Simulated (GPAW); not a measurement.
The system is Cs2AgBiBr6.

```xyz
10
Lattice="0.0000 5.6161 5.6161 5.6161 0.0000 5.6161 5.6161 5.6161 0.0000" Properties=species:S:1:pos:R:3 pbc="T T T"
Bi    0.0000    0.0000    0.0000
Cs    8.4242    8.4242    8.4242
Cs    2.8081    2.8081    2.8081
Ag    5.6161    5.6161    5.6161
Br    5.6161    5.6161    8.4180
Br    5.6161    5.6161    2.8142
Br    2.8142    5.6161    5.6161
Br    5.6161    8.4180    5.6161
Br    8.4180    5.6161    5.6161
Br    5.6161    2.8142    5.6161
```

| Quantity | Value |
| --- | --- |
| Program | GPAW 26.7.0 |
| Task | relaxation of cell and atoms |
| Functional | PBEsol |
| Dispersion | D4 |
| Potentials or basis | PAW data sets generated in the run's folder for this functional |
| Cutoff | 600 eV |
| Basis | pw |
| k mesh | 3 × 3 × 3 |
| Occupations | fermi-dirac, width 0.05 eV |
| Spin | no spin polarisation |

At the start: pressure -0.6 GPa; volume 35.43 Å³/atom.

Problem. How do energy, volume and symmetry change on relaxing?

Solution. Over 7 steps the energy falls by 5.9 meV/atom and the volume is 34.29 Å³/atom (-3.2 %); space group Fm-3m (No. 225, to 0.05 Å).

The path:
```csv
step,energy change (eV),largest force (eV/Å),pressure (GPa),volume (Å³)
1,0.0000,0.2911,-0.58,354.27
2,-0.0075,0.2555,-0.61,354.07
3,-0.0382,0.0364,-0.74,352.15
4,-0.0395,0.0419,-0.72,351.83
5,-0.0572,0.0695,-0.15,344.16
6,-0.0588,0.0233,-0.02,343.04
7,-0.0590,0.0002,0.00,342.95
```

Final structure:
```yaml
crystal:
  lattice:
    - [0.00000, 5.55561, 5.55561]
    - [5.55561, 0.00000, 5.55561]
    - [5.55561, 5.55561, 0.00000]
  atoms:
    - { symbol: Bi, position: [0.00000, 0.00000, 0.00000] }
    - { symbol: Cs, position: [0.75000, 0.75000, 0.75000] }
    - { symbol: Cs, position: [0.25000, 0.25000, 0.25000] }
    - { symbol: Ag, position: [0.50000, 0.50000, 0.50000] }
    - { symbol: Br, position: [0.74574, 0.74574, 0.25426] }
    - { symbol: Br, position: [0.25426, 0.25426, 0.74574] }
    - { symbol: Br, position: [0.74574, 0.25426, 0.25426] }
    - { symbol: Br, position: [0.74574, 0.25426, 0.74574] }
    - { symbol: Br, position: [0.25426, 0.74574, 0.74574] }
    - { symbol: Br, position: [0.25426, 0.74574, 0.25426] }
```

Caveat: the real-space grid changes only in steps as the cell moves.

The PBEsol+D4 cell relaxation behind this (10 atoms in its input) took 15 min on one thread of Arm Neoverse V1. The host was shared, so the time is rough.
